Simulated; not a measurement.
# Cs3IO: normal modes, part 2 of 4

The task, for Cs3IO: relax the cell and compute the harmonic modes.

DFT PBE, scalar-relativistic, plane waves, PAW. Earlier steps stand in the parts before.

## Step 3: Full relaxation

input.yaml, as its differences from that of step 2:

```diff
@@ -19,3 +19,3 @@
 kpoints:
-  mp_grid: { grid: [3, 3, 4] }
+  mp_grid: { grid: [6, 6, 4] }
 hamiltonian:
@@ -23,3 +23,3 @@
 scf:
-  occupations: { method: gaussian, width: 0.1 }
+  occupations: { method: gaussian, width: 0.02 }
 output:
@@ -28 +28,6 @@
   eigenvalues: true
+relax:
+  adjacent_minimum: "off"
+  f_tol: 0.005
+  max_steps: 80
+  cell: { stress_tol: 0.05 }
```

The run is started by

```sh
dft run input.yaml --threads 2 --pin off --max-ram 5120MiB --backend cpu --events-out ev --progress --plain --runs-dir out
```

The program printed:

```text
Warning: RAYON_NUM_THREADS=2 ignored (pool sized by the plan → 2); use --threads N
Engine: dft, aarch64-unknown-linux-gnu
Pseudopotentials: kind: paw
Pseudopotential: Cs, paw, valence charge 9, recommended cutoff 420 eV (normal), Cs.paw
Pseudopotential: I, paw, valence charge 17, recommended cutoff 420 eV (normal), I.paw
Pseudopotential: O, paw, valence charge 6, recommended cutoff 420 eV (normal), O.paw
Functional definition: PBE
  parameter kappa = 0.804
  parameter beta = 0.06672455060314922
  exchange = pbe_x(kappa = kappa, mu = beta*pi^2/3)
  correlation = pbe_c(beta = beta)
Crystal: 10 atoms, lattice volume = 411.082 Å³
Basis set: ecut = 420 eV, 8059 PW (Γ), exchange–correlation on 120×120×100 points (8 copies of the dense FFT grid, shifted against one another)
Bands: 60, of which v1, the nominal top of the filled ones, is band 50 counted from 1 (49 counted from 0)
Symmetry: 24 space group operations
Space group: P63/mmc (ITA 194), of the structure as read, at distance tolerance 7.4e-5 Å
k-points: 21 of 144
Non-local potential: Cs, projectors of the file, l = 0: 3, l = 1: 2, l = 2: 2, l = 3: 2
Non-local potential: I, projectors of the file, l = 0: 2, l = 1: 2, l = 2: 2, l = 3: 2
Non-local potential: O, projectors of the file, l = 0: 2, l = 1: 2, l = 2: 1
PAW form: soft (Blöchl's): semilocal exchange-correlation on the pseudo side does not see the compensation charge
PAW one-centre angular grid: Cs, 194 points (default); XC on 64 Gauss nodes
PAW one-centre angular grid: I, 590 points (default); XC on 64 Gauss nodes
PAW one-centre angular grid: O, 110 points (default); XC on 64 Gauss nodes
Initial density: superposition of atomic densities (neutral atoms: chi_scale 0, normalization atom), corrected by the library's trained network
Initial wavefunctions: pseudopotential atomic-orbital guess
Functional: x = pbe(κ = 0.804, μ = 0.2195149727645171), c = pbe(β = 0.06672455060314922)
SCF iter   1: F=—  HF=-50192.997593 eV  |F-HF|=—  |Δ(HF+E_count)|=         —  Δρ=1.93e-3  dr2=3.36e-2  ethr=1.77e-3  ⟨swp⟩=13.2  Hψ=7019  notcnv=0
preconditioner: auto → Resta (q_TF=auto, 2.156 Å⁻¹)  ε∞=3.2  [insulator: Δε(μ)=1.774 eV  Ē_g=10.081 eV  σ=0.020 eV  W_gap=1.00  n_scr=70 (ndim 8)  ℏωp=15.1 eV  f_vac=0.057  D(μ)=0.00/eV (n_scr^D=0)  ε∞_Penn≈3.2]
SCF iter   2: F=—  HF=-50192.995464 eV  |F-HF|=—  |Δ(HF+E_count)|=   2.13e-3  Δρ=1.77e-3  dr2=1.24e-2  ethr=3.36e-5  ⟨swp⟩=3.9  Hψ=2881  notcnv=0  defer=70
SCF iter   3: F=—  HF=-50192.994192 eV  |F-HF|=—  |Δ(HF+E_count)|=   1.27e-3  Δρ=6.58e-4  dr2=2.75e-3  ethr=1.24e-5  ⟨swp⟩=2.0  Hψ=2046  notcnv=0  defer=70
SCF iter   4: F=—  HF=-50192.994276 eV  |F-HF|=—  |Δ(HF+E_count)|=   8.44e-5  Δρ=2.99e-4  dr2=6.38e-4  ethr=2.75e-6  ⟨swp⟩=2.0  Hψ=1504  notcnv=0  defer=70
SCF iter   5: F=—  HF=-50192.994410 eV  |F-HF|=—  |Δ(HF+E_count)|=   1.34e-4  Δρ=8.79e-5  dr2=5.08e-5  ethr=6.38e-7  ⟨swp⟩=2.0  Hψ=1522  notcnv=0  defer=70
SCF iter   6: F=—  HF=-50192.994405 eV  |F-HF|=—  |Δ(HF+E_count)|=   5.00e-6  Δρ=1.51e-5  dr2=2.15e-6  ethr=5.08e-8  ⟨swp⟩=2.0  Hψ=1901  notcnv=0  defer=70
SCF iter   7: F=—  HF=-50192.994407 eV  |F-HF|=—  |Δ(HF+E_count)|=   1.58e-6  Δρ=5.65e-6  dr2=2.06e-7  ethr=2.15e-9  ⟨swp⟩=2.0  Hψ=1980  notcnv=0  defer=70
SCF iter   8: F=-50192.994407 eV  HF=-50192.994407 eV  |F-HF|=3.00e-9  |Δ(HF+E_count)|=   1.06e-7  Δρ=1.39e-6  dr2=6.35e-9  ethr=1.00e-10  ⟨swp⟩=14.8  Hψ=6245  notcnv=0
SCF 1 converged in 8 iterations: F = -50192.994407 eV  dr2 = 6.35e-9
relax step   1: F+E_penalty+E_count = -50192.99440688 eV  Δ(F+E_penalty+E_count) = +0.000e0 eV  max|allowed force component| = 2.565e-2 eV/Å  Δτ_max = 0.0000 Å  P = +0.532 GPa  Ω = 411.082 Å³  (8 SCF iters, dr2 threshold 1.00e-7 eV, accepted)
Crystal: 10 atoms, lattice volume = 421.568 Å³
Basis set: ecut = 420 eV, 8263 PW (Γ), exchange–correlation on 120×120×100 points (8 copies of the dense FFT grid, shifted against one another)
Initial density: handed on by an earlier stage of this run
Initial wavefunctions: those handed on with the density
iter 1 solved again at ethr=2.47e-5 eV; its pass at ethr=3.10e-3 eV (dr2=2.47e-2 eV) is discarded
SCF iter   1: F=—  HF=-50193.026906 eV  |F-HF|=—  |Δ(HF+E_count)|=         —  Δρ=1.62e-3  dr2=2.67e-2  ethr=2.47e-5  ⟨swp⟩=4.0  Hψ=7254  notcnv=0
preconditioner: auto → Resta (q_TF=auto, 2.147 Å⁻¹)  ε∞=3.2  [insulator: Δε(μ)=1.726 eV  Ē_g=10.050 eV  σ=0.020 eV  W_gap=1.00  n_scr=70 (ndim 8)  ℏωp=14.9 eV  f_vac=0.066  D(μ)=0.00/eV (n_scr^D=0)  ε∞_Penn≈3.2]
SCF iter   2: F=—  HF=-50193.021413 eV  |F-HF|=—  |Δ(HF+E_count)|=   5.49e-3  Δρ=1.22e-3  dr2=7.63e-3  ethr=2.47e-5  ⟨swp⟩=3.1  Hψ=2285  notcnv=0
SCF iter   3: F=—  HF=-50193.020213 eV  |F-HF|=—  |Δ(HF+E_count)|=   1.20e-3  Δρ=7.56e-4  dr2=3.56e-3  ethr=7.63e-6  ⟨swp⟩=2.2  Hψ=2150  notcnv=0
SCF iter   4: F=—  HF=-50193.019561 eV  |F-HF|=—  |Δ(HF+E_count)|=   6.52e-4  Δρ=1.57e-4  dr2=2.10e-4  ethr=3.56e-6  ⟨swp⟩=2.0  Hψ=1505  notcnv=0
SCF iter   5: F=—  HF=-50193.019544 eV  |F-HF|=—  |Δ(HF+E_count)|=   1.66e-5  Δρ=3.92e-5  dr2=1.19e-5  ethr=2.10e-7  ⟨swp⟩=3.0  Hψ=2498  notcnv=0
SCF iter   6: F=-50193.019551 eV  HF=-50193.019550 eV  |F-HF|=1.03e-6  |Δ(HF+E_count)|=   6.00e-6  Δρ=9.52e-6  dr2=4.93e-7  ethr=7.40e-10  ⟨swp⟩=8.6  Hψ=6851  notcnv=0
SCF 2 converged in 6 iterations: F = -50193.019551 eV  dr2 = 4.93e-7
relax step   2: F+E_penalty+E_count = -50193.01955099 eV  Δ(F+E_penalty+E_count) = -2.514e-2 eV  max|allowed force component| = 2.660e-3 eV/Å  Δτ_max = 0.0234 Å  P = +0.309 GPa  Ω = 421.568 Å³  energy of the carried Pulay correction = -3.970e-3 eV  (6 SCF iters, dr2 threshold 7.40e-7 eV, accepted)
Crystal: 10 atoms, lattice volume = 436.128 Å³
Basis set: ecut = 420 eV, 8485 PW (Γ), exchange–correlation on 120×120×100 points (8 copies of the dense FFT grid, shifted against one another)
iter 1 solved again at ethr=1.85e-5 eV; its pass at ethr=3.10e-3 eV (dr2=1.85e-2 eV) is discarded
SCF iter   1: F=—  HF=-50193.030542 eV  |F-HF|=—  |Δ(HF+E_count)|=         —  Δρ=1.22e-3  dr2=1.96e-2  ethr=1.85e-5  ⟨swp⟩=4.0  Hψ=7474  notcnv=0
preconditioner: auto → Resta (q_TF=auto, 2.134 Å⁻¹)  ε∞=3.2  [insulator: Δε(μ)=1.517 eV  Ē_g=9.984 eV  σ=0.020 eV  W_gap=1.00  n_scr=70 (ndim 8)  ℏωp=14.7 eV  f_vac=0.079  D(μ)=0.00/eV (n_scr^D=0)  ε∞_Penn≈3.2]
SCF iter   2: F=—  HF=-50193.024705 eV  |F-HF|=—  |Δ(HF+E_count)|=   5.84e-3  Δρ=5.28e-4  dr2=3.81e-3  ethr=1.85e-5  ⟨swp⟩=3.2  Hψ=2298  notcnv=0
SCF iter   3: F=—  HF=-50193.023484 eV  |F-HF|=—  |Δ(HF+E_count)|=   1.22e-3  Δρ=1.95e-4  dr2=3.45e-4  ethr=3.81e-6  ⟨swp⟩=2.5  Hψ=1756  notcnv=0
SCF iter   4: F=—  HF=-50193.023516 eV  |F-HF|=—  |Δ(HF+E_count)|=   3.19e-5  Δρ=1.97e-4  dr2=2.00e-4  ethr=3.45e-7  ⟨swp⟩=2.0  Hψ=2310  notcnv=0
SCF iter   5: F=—  HF=-50193.023509 eV  |F-HF|=—  |Δ(HF+E_count)|=   7.54e-6  Δρ=2.04e-4  dr2=1.97e-4  ethr=2.00e-7  ⟨swp⟩=2.2  Hψ=1978  notcnv=0
SCF iter   6: F=—  HF=-50193.023483 eV  |F-HF|=—  |Δ(HF+E_count)|=   2.62e-5  Δρ=5.37e-5  dr2=1.41e-5  ethr=1.97e-7  ⟨swp⟩=2.0  Hψ=1386  notcnv=0
SCF iter   7: F=—  HF=-50193.023484 eV  |F-HF|=—  |Δ(HF+E_count)|=   1.26e-6  Δρ=8.40e-6  dr2=3.04e-7  ethr=2.80e-10  ⟨swp⟩=9.1  Hψ=6936  notcnv=0
SCF iter   8: F=-50193.023484 eV  HF=-50193.023484 eV  |F-HF|=1.79e-8  |Δ(HF+E_count)|=   2.91e-7  Δρ=1.01e-6  dr2=9.17e-9  ethr=2.80e-10  ⟨swp⟩=6.0  Hψ=4956  notcnv=0
SCF 3 converged in 8 iterations: F = -50193.023484 eV  dr2 = 9.17e-9
relax step   3: F+E_penalty+E_count = -50193.02348420 eV  Δ(F+E_penalty+E_count) = -3.933e-3 eV  max|allowed force component| = 8.746e-2 eV/Å  Δτ_max = 0.0090 Å  P = -0.148 GPa  Ω = 436.128 Å³  energy of the carried Pulay correction = -9.321e-3 eV  (8 SCF iters, dr2 threshold 2.80e-7 eV, accepted)
Crystal: 10 atoms, lattice volume = 437.733 Å³
Basis set: ecut = 420 eV, 8545 PW (Γ), exchange–correlation on 120×120×100 points (8 copies of the dense FFT grid, shifted against one another)
iter 1 solved again at ethr=2.11e-5 eV; its pass at ethr=3.10e-3 eV (dr2=2.11e-2 eV) is discarded
SCF iter   1: F=—  HF=-50193.031432 eV  |F-HF|=—  |Δ(HF+E_count)|=         —  Δρ=1.70e-3  dr2=2.38e-2  ethr=2.11e-5  ⟨swp⟩=3.6  Hψ=5439  notcnv=0
preconditioner: auto → Resta (q_TF=auto, 2.133 Å⁻¹)  ε∞=3.1  [insulator: Δε(μ)=1.706 eV  Ē_g=10.007 eV  σ=0.020 eV  W_gap=1.00  n_scr=70 (ndim 8)  ℏωp=14.6 eV  f_vac=0.085  D(μ)=0.00/eV (n_scr^D=0)  ε∞_Penn≈3.1]
SCF iter   2: F=—  HF=-50193.028580 eV  |F-HF|=—  |Δ(HF+E_count)|=   2.85e-3  Δρ=1.56e-3  dr2=1.01e-2  ethr=2.11e-5  ⟨swp⟩=3.2  Hψ=2308  notcnv=0  defer=2
SCF iter   3: F=—  HF=-50193.026887 eV  |F-HF|=—  |Δ(HF+E_count)|=   1.69e-3  Δρ=3.65e-4  dr2=1.37e-3  ethr=1.01e-5  ⟨swp⟩=2.2  Hψ=2106  notcnv=0
SCF iter   4: F=—  HF=-50193.026594 eV  |F-HF|=—  |Δ(HF+E_count)|=   2.93e-4  Δρ=9.87e-5  dr2=9.57e-5  ethr=1.37e-6  ⟨swp⟩=2.0  Hψ=1840  notcnv=0
SCF iter   5: F=—  HF=-50193.026561 eV  |F-HF|=—  |Δ(HF+E_count)|=   3.34e-5  Δρ=2.01e-5  dr2=4.12e-6  ethr=9.57e-8  ⟨swp⟩=2.5  Hψ=1987  notcnv=0
SCF iter   6: F=-50193.026562 eV  HF=-50193.026561 eV  |F-HF|=2.94e-7  |Δ(HF+E_count)|=   8.80e-7  Δρ=6.25e-6  dr2=2.92e-7  ethr=4.78e-10  ⟨swp⟩=10.6  Hψ=6642  notcnv=0
SCF 4 converged in 6 iterations: F = -50193.026562 eV  dr2 = 2.92e-7
relax step   4: F+E_penalty+E_count = -50193.02656177 eV  Δ(F+E_penalty+E_count) = -3.078e-3 eV  max|allowed force component| = 2.988e-2 eV/Å  Δτ_max = 0.0245 Å  P = +0.010 GPa  Ω = 437.733 Å³  energy of the carried Pulay correction = -9.899e-3 eV  (6 SCF iters, dr2 threshold 4.78e-7 eV, accepted)
Crystal: 10 atoms, lattice volume = 436.162 Å³
iter 1 solved again at ethr=1.83e-6 eV; its pass at ethr=3.10e-3 eV (dr2=1.83e-3 eV) is discarded
SCF iter   1: F=—  HF=-50193.028507 eV  |F-HF|=—  |Δ(HF+E_count)|=         —  Δρ=4.99e-4  dr2=2.30e-3  ethr=1.83e-6  ⟨swp⟩=3.0  Hψ=6070  notcnv=0
preconditioner: auto → Resta (q_TF=auto, 2.134 Å⁻¹)  ε∞=3.2  [insulator: Δε(μ)=1.567 eV  Ē_g=9.966 eV  σ=0.020 eV  W_gap=1.00  n_scr=70 (ndim 8)  ℏωp=14.7 eV  f_vac=0.082  D(μ)=0.00/eV (n_scr^D=0)  ε∞_Penn≈3.2]
SCF iter   2: F=—  HF=-50193.028164 eV  |F-HF|=—  |Δ(HF+E_count)|=   3.43e-4  Δρ=4.39e-4  dr2=8.27e-4  ethr=1.83e-6  ⟨swp⟩=2.0  Hψ=1993  notcnv=0
SCF iter   3: F=—  HF=-50193.028026 eV  |F-HF|=—  |Δ(HF+E_count)|=   1.38e-4  Δρ=1.41e-4  dr2=1.73e-4  ethr=8.27e-7  ⟨swp⟩=2.0  Hψ=1974  notcnv=0
SCF iter   4: F=—  HF=-50193.027997 eV  |F-HF|=—  |Δ(HF+E_count)|=   2.93e-5  Δρ=5.32e-5  dr2=2.82e-5  ethr=1.73e-7  ⟨swp⟩=2.0  Hψ=1403  notcnv=0
SCF iter   5: F=—  HF=-50193.027963 eV  |F-HF|=—  |Δ(HF+E_count)|=   3.42e-5  Δρ=1.08e-5  dr2=9.75e-7  ethr=2.82e-8  ⟨swp⟩=2.0  Hψ=1680  notcnv=0
SCF iter   6: F=-50193.027963 eV  HF=-50193.027963 eV  |F-HF|=1.75e-8  |Δ(HF+E_count)|=   1.37e-7  Δρ=2.12e-6  dr2=3.59e-8  ethr=5.58e-11  ⟨swp⟩=7.6  Hψ=6846  notcnv=0
SCF 5 converged in 6 iterations: F = -50193.027963 eV  dr2 = 3.59e-8
relax step   5: F+E_penalty+E_count = -50193.02796305 eV  Δ(F+E_penalty+E_count) = -1.401e-3 eV  max|allowed force component| = 1.510e-3 eV/Å  Δτ_max = 0.0073 Å  P = -0.000 GPa  Ω = 436.162 Å³  energy of the carried Pulay correction = -9.333e-3 eV  (6 SCF iters, dr2 threshold 5.58e-8 eV, accepted)
Initial wavefunctions: pseudopotential atomic-orbital guess (no wavefunctions were taken with the density)
iter 1 solved again at ethr=2.63e-6 eV; its pass at ethr=3.10e-3 eV (dr2=2.63e-3 eV) is discarded
SCF iter   1: F=—  HF=-50193.002931 eV  |F-HF|=—  |Δ(HF+E_count)|=         —  Δρ=4.51e-4  dr2=8.44e-5  ethr=2.63e-6  ⟨swp⟩=4.6  Hψ=9835  notcnv=0
preconditioner: auto → Resta (q_TF=auto, 2.134 Å⁻¹)  ε∞=3.2  [insulator: Δε(μ)=1.602 eV  Ē_g=9.982 eV  σ=0.020 eV  W_gap=1.00  n_scr=70 (ndim 8)  ℏωp=14.7 eV  f_vac=0.082  D(μ)=0.00/eV (n_scr^D=0)  ε∞_Penn≈3.2]
SCF iter   2: F=—  HF=-50193.030885 eV  |F-HF|=—  |Δ(HF+E_count)|=   2.80e-2  Δρ=2.47e-4  dr2=8.51e-5  ethr=8.44e-8  ⟨swp⟩=2.1  Hψ=2206  notcnv=0
SCF iter   3: F=—  HF=-50193.035324 eV  |F-HF|=—  |Δ(HF+E_count)|=   4.44e-3  Δρ=1.67e-4  dr2=5.50e-6  ethr=8.44e-8  ⟨swp⟩=2.0  Hψ=1974  notcnv=0
SCF iter   4: F=—  HF=-50193.040623 eV  |F-HF|=—  |Δ(HF+E_count)|=   5.30e-3  Δρ=3.51e-5  dr2=5.63e-7  ethr=5.50e-9  ⟨swp⟩=2.0  Hψ=2239  notcnv=0
SCF iter   5: F=—  HF=-50193.040872 eV  |F-HF|=—  |Δ(HF+E_count)|=   2.49e-4  Δρ=4.92e-6  dr2=5.57e-8  ethr=5.63e-10  ⟨swp⟩=2.0  Hψ=1980  notcnv=0
SCF iter   6: F=—  HF=-50193.040875 eV  |F-HF|=—  |Δ(HF+E_count)|=   3.59e-6  Δρ=9.90e-7  dr2=1.07e-8  ethr=5.57e-11  ⟨swp⟩=2.0  Hψ=1964  notcnv=0
SCF iter   7: F=—  HF=-50193.040875 eV  |F-HF|=—  |Δ(HF+E_count)|=   2.55e-8  Δρ=3.96e-7  dr2=1.42e-9  ethr=1.07e-11  ⟨swp⟩=2.0  Hψ=2028  notcnv=0
SCF iter   8: F=-50193.040875 eV  HF=-50193.040875 eV  |F-HF|=4.37e-11  |Δ(HF+E_count)|=  9.60e-10  Δρ=1.03e-7  dr2=5.65e-11  ethr=1.00e-12  ⟨swp⟩=5.7  Hψ=5848  notcnv=0
SCF 6 converged in 8 iterations: F = -50193.040875 eV  dr2 = 5.65e-11
relax step   6: F+E_penalty+E_count = -50193.04087518 eV  Δ(F+E_penalty+E_count) = -1.291e-2 eV  max|allowed force component| = 1.784e-3 eV/Å  Δτ_max = 0.0000 Å  P = +0.047 GPa  Ω = 436.162 Å³  stress off target by 4.78e-2 GPa  SCF on the basis re-selected at this cell (its energy is not comparable with the rows above)  (8 SCF iters)
basis re-selected at this cell: Δ(F+E_penalty+E_count) = -1.291e-2 eV, ΔP = +0.047 GPa vs the last step (what re-selecting the basis moved, of the pressure what is left beyond the Pulay correction that the steps carried, after the strain that the cell walked since its last selection, with what the two solves' SCF thresholds leave and, on support functions, any second-order correction that the steps lacked; it is no measure of the basis error at this ecutwfc). This SCF's stress stands 4.78e-2 GPa from its target on what of the cell is left free (relax.cell.stress_tol is 5.00e-2 GPa) and its largest allowed force component is 1.78e-3 eV/Å (relax.f_tol is 5.00e-3 eV/Å): within both
SCF converged after 8 iterations
Free energy (F): -50193.040875 eV
Harris-Foulkes:  -50193.040875 eV  (|F-HF|=4.37e-11)
Internal energy: -50193.040875 eV  (E = F + TS)
E sigma→0 (E₀):  -50193.040875 eV
Fermi energy:    5.682021 eV
--- Per-component energies (eV) ---
  E_band       = -1100.004734
  E_kinetic    = 1584.260130
  E_local      = -7385.090428  (includes V_loc(G=0)·N_el)
  E_nonlocal   = 96.945084
  E_hartree    = 3422.411893
  E_xc         = -1454.768856
  E_vxc        = -1211.221321  (∫ρ·V_xc dr)
  E_paw        = -40349.037018  (= ΣΔE_a)
  E_vpaw       = -1029.726723  (= ΣTr[D̂ρ^β])
  E_aug_tail   = 0.004706  (compensation charges beyond the density's cutoff)
  E_ewald      = -6107.766386
  E_smearing   = -0.000000  (= −TS)
  E_closure    = 0.000000  (closes the sum)
  Σ components = -50193.040875   (vs F -50193.040875, Δ=0.00e0)
--- Forces (eV/Å), atoms counted from 1 ---
  atom   1  Cs     0.00154539     0.00089223    -0.00000000
  atom   2  Cs    -0.00154539    -0.00089223     0.00000000
  atom   3  Cs    -0.00154539     0.00089223     0.00000000
  atom   4  Cs     0.00154539    -0.00089223    -0.00000000
  atom   5  Cs     0.00000000    -0.00178447     0.00000000
  atom   6  Cs    -0.00000000     0.00178447    -0.00000000
  atom   7  I     -0.00000000    -0.00000000     0.00000000
  atom   8  I      0.00000000     0.00000000    -0.00000000
  atom   9  O      0.00000000    -0.00000000     0.00000000
  atom  10  O      0.00000000    -0.00000000     0.00000000
  max |Σ_I F_I| component: 2.17e-18 eV/Å
--- Stress (GPa, compression-positive) ---
        0.047783       0.000000       0.000000
        0.000000       0.047783       0.000000
        0.000000       0.000000       0.044388
  P = ⅓ Tr σ = 0.0467 GPa (0.467 kbar)
--- Band table (eV; the first three rows and the last of 21) ---
  k-point 0: bands = ["-39.8847", "-39.8847", "-39.8847", "-39.8847", "-39.8815", "-39.8815", "-39.8814", "-39.8814", "-39.8809", "-39.8809", "-16.6679", "-16.5392", "-16.4760", "-16.4760", "-16.4261", "-16.4261", "-9.6772", "-9.6763", "-7.4586", "-7.4492", "-4.0519", "-3.8662", "-3.8662", "-3.8038", "-3.8038", "-3.5730", "-3.5730", "-3.5298", "-3.5156", "-3.2948", "-3.0921", "-3.0688", "-3.0688", "-3.0588", "-2.9180", "-2.9180", "-2.8338", "-2.8338", "2.3891", "2.4661", "2.4661", "2.4683", "2.5376", "2.5376", "4.5497", "4.7357", "4.7357", "4.7533", "4.7533", "4.8859", "6.4782", "7.7572", "7.7572", "7.9239", "7.9239", "7.9266", "8.0485", "8.5796", "8.5984", "8.5984"]
  k-point 1: bands = ["-39.8847", "-39.8847", "-39.8847", "-39.8847", "-39.8815", "-39.8815", "-39.8815", "-39.8815", "-39.8809", "-39.8809", "-16.6495", "-16.5585", "-16.4688", "-16.4688", "-16.4335", "-16.4335", "-9.6754", "-9.6748", "-7.4585", "-7.4514", "-3.9996", "-3.9294", "-3.9294", "-3.8593", "-3.8593", "-3.6268", "-3.4291", "-3.4196", "-3.4196", "-3.2661", "-3.1228", "-3.1103", "-3.0867", "-3.0867", "-2.9078", "-2.9078", "-2.8472", "-2.8472", "2.3677", "2.4391", "2.4755", "2.4755", "2.5356", "2.5356", "4.6353", "4.6968", "4.6968", "4.7459", "4.7459", "4.7753", "6.9056", "7.8321", "7.8321", "7.8431", "7.8431", "7.9293", "8.3262", "8.4070", "8.8073", "8.8073"]
  k-point 2: bands = ["-39.8847", "-39.8847", "-39.8847", "-39.8847", "-39.8814", "-39.8814", "-39.8814", "-39.8814", "-39.8809", "-39.8809", "-16.6045", "-16.6045", "-16.4511", "-16.4511", "-16.4511", "-16.4511", "-9.6735", "-9.6735", "-7.4560", "-7.4560", "-3.9383", "-3.9383", "-3.9383", "-3.9383", "-3.8344", "-3.8344", "-3.2533", "-3.2533", "-3.2008", "-3.2008", "-3.2008", "-3.2008", "-3.1955", "-3.1955", "-2.8791", "-2.8791", "-2.8791", "-2.8791", "2.3786", "2.3786", "2.5084", "2.5084", "2.5084", "2.5084", "4.7027", "4.7027", "4.7027", "4.7027", "4.7086", "4.7086", "7.6164", "7.6164", "7.8683", "7.8683", "7.8683", "7.8683", "8.6133", "8.6133", "8.7662", "8.7662"]
  k-point 20: bands = ["-39.8847", "-39.8847", "-39.8847", "-39.8847", "-39.8815", "-39.8815", "-39.8815", "-39.8815", "-39.8809", "-39.8809", "-16.5844", "-16.5844", "-16.4723", "-16.4723", "-16.4514", "-16.4514", "-9.6705", "-9.6705", "-7.4721", "-7.4721", "-3.8405", "-3.8405", "-3.8137", "-3.8137", "-3.6309", "-3.6309", "-3.3109", "-3.3109", "-3.2261", "-3.2261", "-3.2087", "-3.2087", "-3.2079", "-3.2079", "-3.1453", "-3.1453", "-2.9631", "-2.9631", "2.2787", "2.2787", "2.3035", "2.3035", "2.4309", "2.4309", "4.7167", "4.7167", "4.7355", "4.7355", "4.8399", "4.8399", "8.1002", "8.1002", "8.6038", "8.6038", "8.7164", "8.7164", "8.8135", "8.8135", "9.1048", "9.1048"]
--- Relaxed structure (5 steps of the walk, 5 accepted, 1 SCFs on fresh bases) ---
  F+E_penalty+E_count = -50193.04087518 eV   max|allowed force component| = 1.784e-3 eV/Å   (the final SCF, on the basis selected at the relaxed cell)
  cell:  # Å, volume = 436.1620 Å³
    - [8.304154309883858, 2.953865787098949e-11, 0.0]
    - [-4.15207715496751, 7.191608589290683, 0.0]
    - [0.0, 0.0, 7.3034214570084615]
  atoms:
    - { symbol: Cs, position: [0.3037801275431, 0.15189006377155, 0.7499999999999998] }
    - { symbol: Cs, position: [0.6962198724569, 0.8481099362284499, 0.24999999999999997] }
    - { symbol: Cs, position: [0.8481099362284499, 0.15189006377154998, 0.7499999999999998] }
    - { symbol: Cs, position: [0.15189006377155007, 0.8481099362284498, 0.24999999999999997] }
    - { symbol: Cs, position: [0.8481099362284497, 0.6962198724568996, 0.7499999999999998] }
    - { symbol: Cs, position: [0.15189006377154998, 0.30378012754309996, 0.24999999999999997] }
    - { symbol: I, position: [0.6666666666666665, 0.3333333333333333, 0.24999999999999997] }
    - { symbol: I, position: [0.3333333333333333, 0.6666666666666665, 0.7499999999999998] }
    - { symbol: O, position: [-1.806879200544363e-20, 4.936485779088463e-20, 0.49999999999999994] }
    - { symbol: O, position: [-1.8068792005443598e-20, 4.9364857790884685e-20, 8.239223523195676e-36] }
```

It took 2.6 min on 2 threads of Arm Neoverse V1, shared host; peak memory 0.97 GiB.

Step by step:

| step | energy from step 1 (eV/cell) | largest force component (eV/Å) | pressure (GPa) | volume (Å³) |
| --- | --- | --- | --- | --- |
| 1 | 0.0000 | 0.0256 | 0.53 | 411.08 |
| 2 | -0.0251 | 0.0027 | 0.31 | 421.57 |
| 3 | -0.0291 | 0.0875 | -0.15 | 436.13 |
| 4 | -0.0322 | 0.0299 | 0.01 | 437.73 |
| 5 | -0.0336 | 0.0015 | 0.00 | 436.16 |
| 6 | -0.0465 | 0.0018 | 0.05 | 436.16 |

Step 1 is the start. Step 6 repeats the geometry before it on a plane-wave basis chosen anew for that cell, so its energy need not be comparable with the rows above.

|  | before | after | change |
| --- | --- | --- | --- |
| a (Å) | 8.115 | 8.304 | +2.3 % |
| b (Å) | 8.115 | 8.304 | +2.3 % |
| c (Å) | 7.207 | 7.303 | +1.3 % |
| volume (Å³/atom) | 41.11 | 43.62 | +6.1 % |
| shortest distance (Å) | 2.832 | 2.847 | +0.5 % |
| space group (0.01 Å) | P6_3/mmc | P6_3/mmc | same |

The run keeps the 24 symmetry operations of the start, so it could not have lowered the symmetry.

(Continued in part 3 of 4.)
